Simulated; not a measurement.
# NiHg under changes of volume

One of the cells (13.980 Å³/atom); the others are scaled copies at fixed shape and fractional positions:

```
Hg Ni
1.0
     2.98399    0.00000    0.00000
     0.00000    2.98399    0.00000
     0.00000    0.00000    3.14000
Hg Ni
1 1
Direct
  0.00000 0.00000 0.00000
  0.50000 0.50000 0.50000
```

| Quantity | Value |
| --- | --- |
| Program | unnamed code |
| Functional | PBE |
| Potentials or basis | built-in PAW |
| Cutoff | 420 eV (not typed: the program's choice for these potentials) |
| k mesh | 9 × 9 × 9 |
| Occupations | fermi-dirac, width 0.05 eV |
| Spin | collinear spin, ferromagnetic start |
| Starting moments | [0.0, 1.0] μB |

| volume (Å³/atom) | energy over the lowest point (meV/atom) | pressure (GPa) |
| --- | --- | --- |
| 13.141 | ? | ? |
| 13.420 | 145.35 | 28.0 |
| 13.700 | 101.20 | 22.9 |
| 13.980 | 65.46 | 18.3 |
| 14.259 | 37.21 | 14.3 |
| 14.539 | 15.63 | 10.7 |
| 14.818 | 0.00 | 7.5 |

Q: What does the run at 13.141 Å³/atom give?

A: Energy over the lowest point 198.94 meV/atom; pressure 33.7 GPa.

Worked out: A Birch-Murnaghan fit of order 3 (a polynomial in V^(-2/3)) to the other rows has no minimum within the range. 

Energies are extrapolated to zero smearing.

Caveats: the starting moments weren't kept.

Time and hardware: 7 timed runs behind this (PBE single point; inputs of 2 atoms) needed 3.9 to 4.7 s of wall time each (median 4.2 s), on 2 threads of Arm Neoverse V1. Launch command: `dft run input.yaml --threads 2 --pin off --max-ram 5120MiB --backend cpu --events-out ev --progress --plain --runs-dir out`. The hosts were shared with other jobs. The program was a development build.
